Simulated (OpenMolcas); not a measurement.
# Rh³⁺ among point charges: CASSCF and CASPT2 levels and susceptibility, part 2 of 2

Aim: the splitting of the states of Rh³⁺ in the field of 8 point charges, its lowest levels with spin-orbit coupling and its magnetic susceptibility.

OpenMolcas 26.06; ANO-RCC-VDZP, DKH2, active space 6 electrons in 5 orbitals (4d), orbitals: per spin and parity. Surroundings: 8 point charges of -1.2 e arranged as a cube (Oh), 2.42 Å from the ion. Earlier steps stand in the parts before.

## 7. CASPT2: IPEA 0.25, imaginary shift 0.1 (closed shells correlated: 4s 4p)

a.inp reads:

```
>>> COPY JOB001 $Project.JobIph
&CASPT2
Multistate=5 1 2 3 4 5
NoMult
Frozen=8 6
IPEA=0.25
Imaginary=0.1
MaxIter=60
WThr=0.0 0.3 0.05
PrWF=0.5
NoMix
>>> COPY JOB002 $Project.JobIph
&CASPT2
Multistate=45 1 2 3 4 5 6 7 8 9 10 11 12 13 14 15 16 17 18 19 20 21 22
23 24 25 26 27 28 29 30 31 32 33 34 35 36 37 38 39 40 41 42 43 44 45
NoMult
Frozen=8 6
IPEA=0.25
Imaginary=0.1
MaxIter=60
WThr=0.0 0.3 0.05
PrWF=0.5
NoMix
>>> COPY JOB003 $Project.JobIph
&CASPT2
Multistate=50 1 2 3 4 5 6 7 8 9 10 11 12 13 14 15 16 17 18 19 20 21 22
23 24 25 26 27 28 29 30 31 32 33 34 35 36 37 38 39 40 41 42 43 44 45 46
47 48 49 50
NoMult
Frozen=8 6
IPEA=0.25
Imaginary=0.1
MaxIter=60
WThr=0.0 0.3 0.05
PrWF=0.5
NoMix
```

What it wrote:

```text
Orbital specifications:
      -----------------------

      Symmetry species                           1   2
                                                ag  au
      Frozen orbitals                            8   6
      Inactive orbitals                          1   3
      Active orbitals                            5   0
      Secondary orbitals                         7  13
      Deleted orbitals                           0   0
      Number of basis functions                 21  22
Type of calculation                        SS-CASPT2
      Fock operator                              state-specific
      IPEA shift                                 0.25
      Real shift                                 0.00
      Imaginary shift                            0.10
      The input orbitals will be transformed to quasi-canonical
Reference energy:       -4784.8279480882
      E2 (Non-variational):      -0.2761629209
      Shift correction:          -0.0001324392
      E2 (Variational):          -0.2762953600
      Total energy:           -4785.1042434482
      Residual norm:              0.0000001976
      Reference weight:           0.94570
      Contributions to the CASPT2 correlation energy
      Active & Virtual Only:         -0.0881830292
      One Inactive Excited:          -0.1288063985
      Two Inactive Excited:          -0.0591734931
Reference energy:       -4784.8279480882
      E2 (Non-variational):      -0.2761490300
      Shift correction:          -0.0001316575
      E2 (Variational):          -0.2762806875
      Total energy:           -4785.1042287757
      Residual norm:              0.0000001711
      Reference weight:           0.94573
      Contributions to the CASPT2 correlation energy
      Active & Virtual Only:         -0.0881683207
      One Inactive Excited:          -0.1288071340
      Two Inactive Excited:          -0.0591735754
::    CASPT2 Root  1     Total energy:  -4785.10424345
::    CASPT2 Root  2     Total energy:  -4785.10422878
::    CASPT2 Root  3     Total energy:  -4785.09305136
::    CASPT2 Root  4     Total energy:  -4785.09306117
::    CASPT2 Root  5     Total energy:  -4785.09306117
Orbital specifications:
      -----------------------

      Symmetry species                           1   2
                                                ag  au
      Frozen orbitals                            8   6
      Inactive orbitals                          1   3
      Active orbitals                            5   0
      Secondary orbitals                         7  13
      Deleted orbitals                           0   0
      Number of basis functions                 21  22
Type of calculation                        SS-CASPT2
      Fock operator                              state-specific
      IPEA shift                                 0.25
      Real shift                                 0.00
      Imaginary shift                            0.10
      The input orbitals will be transformed to quasi-canonical
Reference energy:       -4784.7434914649
      E2 (Non-variational):      -0.2794208825
      Shift correction:          -0.0001303125
      E2 (Variational):          -0.2795511950
      Total energy:           -4785.0230426600
      Residual norm:              0.0000000434
      Reference weight:           0.94544
      Contributions to the CASPT2 correlation energy
      Active & Virtual Only:         -0.0858697250
      One Inactive Excited:          -0.1368897168
      Two Inactive Excited:          -0.0566614408
Reference energy:       -4784.7434914649
      E2 (Non-variational):      -0.2794374787
      Shift correction:          -0.0001303456
      E2 (Variational):          -0.2795678244
      Total energy:           -4785.0230592893
      Residual norm:              0.0000000427
      Reference weight:           0.94543
      Contributions to the CASPT2 correlation energy
      Active & Virtual Only:         -0.0858687614
      One Inactive Excited:          -0.1369032314
      Two Inactive Excited:          -0.0566654859
::    CASPT2 Root  1     Total energy:  -4785.02304266
::    CASPT2 Root  2     Total energy:  -4785.02305929
::    CASPT2 Root  3     Total energy:  -4785.02304958
::    CASPT2 Root  4     Total energy:  -4785.02031594
::    CASPT2 Root  5     Total energy:  -4785.02005685
::    CASPT2 Root  6     Total energy:  -4785.01600143
::    CASPT2 Root  7     Total energy:  -4785.01587186
::    CASPT2 Root  8     Total energy:  -4785.01601340
::    CASPT2 Root  9     Total energy:  -4785.01731718
::    CASPT2 Root 10     Total energy:  -4785.01735188
::    CASPT2 Root 11     Total energy:  -4785.01735428
::    CASPT2 Root 12     Total energy:  -4785.01223629
::    CASPT2 Root 13     Total energy:  -4785.01235366
::    CASPT2 Root 14     Total energy:  -4785.01234250
::    CASPT2 Root 15     Total energy:  -4785.01294264
::    CASPT2 Root 16     Total energy:  -4785.00767721
::    CASPT2 Root 17     Total energy:  -4785.00770582
::    CASPT2 Root 18     Total energy:  -4785.00763630
::    CASPT2 Root 19     Total energy:  -4785.00406589
::    CASPT2 Root 20     Total energy:  -4785.00013509
::    CASPT2 Root 21     Total energy:  -4785.00041580
::    CASPT2 Root 22     Total energy:  -4785.00016208
::    CASPT2 Root 23     Total energy:  -4784.99879135
::    CASPT2 Root 24     Total energy:  -4784.99882013
::    CASPT2 Root 25     Total energy:  -4784.99889617
::    CASPT2 Root 26     Total energy:  -4784.99922879
::    CASPT2 Root 27     Total energy:  -4784.99889129
::    CASPT2 Root 28     Total energy:  -4784.99147683
::    CASPT2 Root 29     Total energy:  -4784.99144081
::    CASPT2 Root 30     Total energy:  -4784.99148167
Orbital specifications:
      -----------------------

      Symmetry species                           1   2
                                                ag  au
      Frozen orbitals                            8   6
      Inactive orbitals                          1   3
      Active orbitals                            5   0
      Secondary orbitals                         7  13
      Deleted orbitals                           0   0
      Number of basis functions                 21  22
Type of calculation                        SS-CASPT2
      Fock operator                              state-specific
      IPEA shift                                 0.25
      Real shift                                 0.00
      Imaginary shift                            0.10
      The input orbitals will be transformed to quasi-canonical
Reference energy:       -4784.7001691685
      E2 (Non-variational):      -0.2815360628
      Shift correction:          -0.0001339284
      E2 (Variational):          -0.2816699911
      Total energy:           -4784.9818391596
      Residual norm:              0.0000000316
      Reference weight:           0.94459
      Contributions to the CASPT2 correlation energy
      Active & Virtual Only:         -0.0841625216
      One Inactive Excited:          -0.1433611552
      Two Inactive Excited:          -0.0540123860
Reference energy:       -4784.7001691685
      E2 (Non-variational):      -0.2814531649
      Shift correction:          -0.0001338523
      E2 (Variational):          -0.2815870172
      Total energy:           -4784.9817561856
      Residual norm:              0.0000000318
      Reference weight:           0.94462
      Contributions to the CASPT2 correlation energy
      Active & Virtual Only:         -0.0841381644
      One Inactive Excited:          -0.1433122203
      Two Inactive Excited:          -0.0540027802
::    CASPT2 Root  1     Total energy:  -4784.98183916
::    CASPT2 Root  2     Total energy:  -4784.98175619
::    CASPT2 Root  3     Total energy:  -4784.98058007
::    CASPT2 Root  4     Total energy:  -4784.98106414
::    CASPT2 Root  5     Total energy:  -4784.98074289
::    CASPT2 Root  6     Total energy:  -4784.97835164
::    CASPT2 Root  7     Total energy:  -4784.97731962
::    CASPT2 Root  8     Total energy:  -4784.97741071
::    CASPT2 Root  9     Total energy:  -4784.97724078
::    CASPT2 Root 10     Total energy:  -4784.97614972
::    CASPT2 Root 11     Total energy:  -4784.97523393
::    CASPT2 Root 12     Total energy:  -4784.97544869
::    CASPT2 Root 13     Total energy:  -4784.97520122
::    CASPT2 Root 14     Total energy:  -4784.96937237
::    CASPT2 Root 15     Total energy:  -4784.96962224
::    CASPT2 Root 16     Total energy:  -4784.96938838
::    CASPT2 Root 17     Total energy:  -4784.96677353
::    CASPT2 Root 18     Total energy:  -4784.96674061
::    CASPT2 Root 19     Total energy:  -4784.95749287
::    CASPT2 Root 20     Total energy:  -4784.95775861
::    CASPT2 Root 21     Total energy:  -4784.95743763
::    CASPT2 Root 22     Total energy:  -4784.95865563
::    CASPT2 Root 23     Total energy:  -4784.95727857
::    CASPT2 Root 24     Total energy:  -4784.95741543
::    CASPT2 Root 25     Total energy:  -4784.94606599
::    CASPT2 Root 26     Total energy:  -4784.94626963
::    CASPT2 Root 27     Total energy:  -4784.94627925
::    CASPT2 Root 28     Total energy:  -4784.94642086
::    CASPT2 Root 29     Total energy:  -4784.92599643
::    CASPT2 Root 30     Total energy:  -4784.92651013
```

This run took 5.2 s in all on 1 thread of Arm Neoverse V2, shared host.

SS-CASPT2: lowest energy less the reference's lowest, -0.2763 hartree; reference weights 0.934 to 0.946.

States without spin-orbit coupling:

| state | degeneracy | E (cm-1) | free-ion L (%) |
| --- | --- | --- | --- |
| 5E | 2 | 0 | D (100) |
| 5T2 | 3 | 2453 | D (100) |
| 3T1 | 3 | 17818 | H (84) |
| 3E | 2 | 18447 | H (98) |
| 3T1 | 3 | 19071 | H (68) |
| 3T2 | 3 | 19374 | H (86) |
| 3A2 | 1 | 20037 | F (100) |
| 3T1 | 3 | 20175 | H (36) |
| 3T2 | 3 | 21193 | F (81) |
| 3A1 | 1 | 21985 | G (100) |
| 3T1 | 3 | 22825 | F (49) |
| 3T1 | 3 | 23095 | G (45) |
| 3E | 2 | 23139 | G (96) |
| 3T2 | 3 | 24750 | G (94) |
| 1E | 2 | 26872 | I (93) |
| 1T2 | 3 | 27092 | I (82) |
| 1A2 | 1 | 27628 | I (100) |
| 1T2 | 3 | 27854 | G (51) |
| 3E | 2 | 28071 | D (98) |
| 1A1 | 1 | 28112 | I (63) |
| 1T1 | 3 | 28299 | I (70) |
| 3T2 | 3 | 28961 | D (99) |
| 1T2 | 3 | 29580 | I (69) |
| 1E | 2 | 30173 | G (94) |

With spin-orbit coupling:

```
E (cm-1)  Degeneracy  Label  2S+1
       0           1     A1     5
     110           3     T1     5
     210           2      E     5
     490           3     T2     5
    1010           1     A2     5
    2490           3     T2     5
    3240           3     T1     5
    3500           2      E     5
    4150           3     T2     5
    4440           3     T1     5
    4660           1     A1     5
   17740           3     T2     3
   17970           2      E     3
   18100           1     A1     3
   18200           3     T1     3
   18680           3     T2     3
   18830           3     T2     3
   19020           3     T1     3
   19060           2      E     3
   19350           2      E     3
   19560           1     A2     3
   19620           3     T1     3
   19770           3     T2     3
   20180           3     T1     3
```

Powder χT (cm³ K/mol): 0.13 at 2 K, 0.32 at 5 K, 0.64 at 10 K, 1.27 at 20 K, 2.91 at 50 K, 4.04 at 100 K, 4.39 at 150 K, 4.55 at 200 K, 4.64 at 250 K, 4.70 at 300 K.

## 8. The methods side by side

A. CASSCF
B. SS-CASPT2, IPEA 0.25, imaginary shift 0.1 (closed shells correlated: 4s 4p)

| method | ground state | first state of that spin (cm-1) | first gap with spin-orbit (cm-1) | χT at 300 K |
| --- | --- | --- | --- | --- |
| A | 5E | 5T2 2268 | 110.4 | 4.77 |
| B | 5E | 5T2 2453 | 112.5 | 4.70 |

## 9. Results

What follows sums up all 2 parts.

| quantity | value |
| --- | --- |
| method | SS-CASPT2, IPEA 0.25, imaginary shift 0.1 (closed shells correlated: 4s 4p) |
| spin-free ground state | 5E, 2-fold in its orbital part |
| first state of the same spin within the active space | 5T2 at 2450 cm⁻¹ |
| lowest level | 1-fold A1 |
| next level | 112.5 cm⁻¹ |
| χT at 300 K | 4.70 cm³ K/mol |
| effective moment at 300 K | 6.13 μB |

Cost by method:

| method | time of its own steps | time with the reference |
| --- | --- | --- |
| A. CASSCF | 20 s | 20 s |
| B. SS-CASPT2, IPEA 0.25, imaginary shift 0.1, +4s 4p | 5.2 s | 25 s |

Times are of one thread on a shared host.

What this shows: The spin-free ground state (5E) comes to 100 % from free-ion D terms and keeps the highest spin of the shell. χT at 300 K is 4.70, against 3.01 cm³ K/mol for the spin alone, so orbital moment adds to it. An active space of the d shell alone favours high spin; real ions in strong fields can be low spin. CASPT2 does not keep the components of a term degenerate, and the means are used. An orbital doublet at a regular site is open to a Jahn-Teller distortion, which this geometry leaves out. The field of point charges can differ much from that of real complexes. With metal d orbitals alone active, the gaps between spin states are rough; where two lie within a few thousand cm-1, their order is open. Point charges carry no covalency, so the field is a model and not that of real ligands.
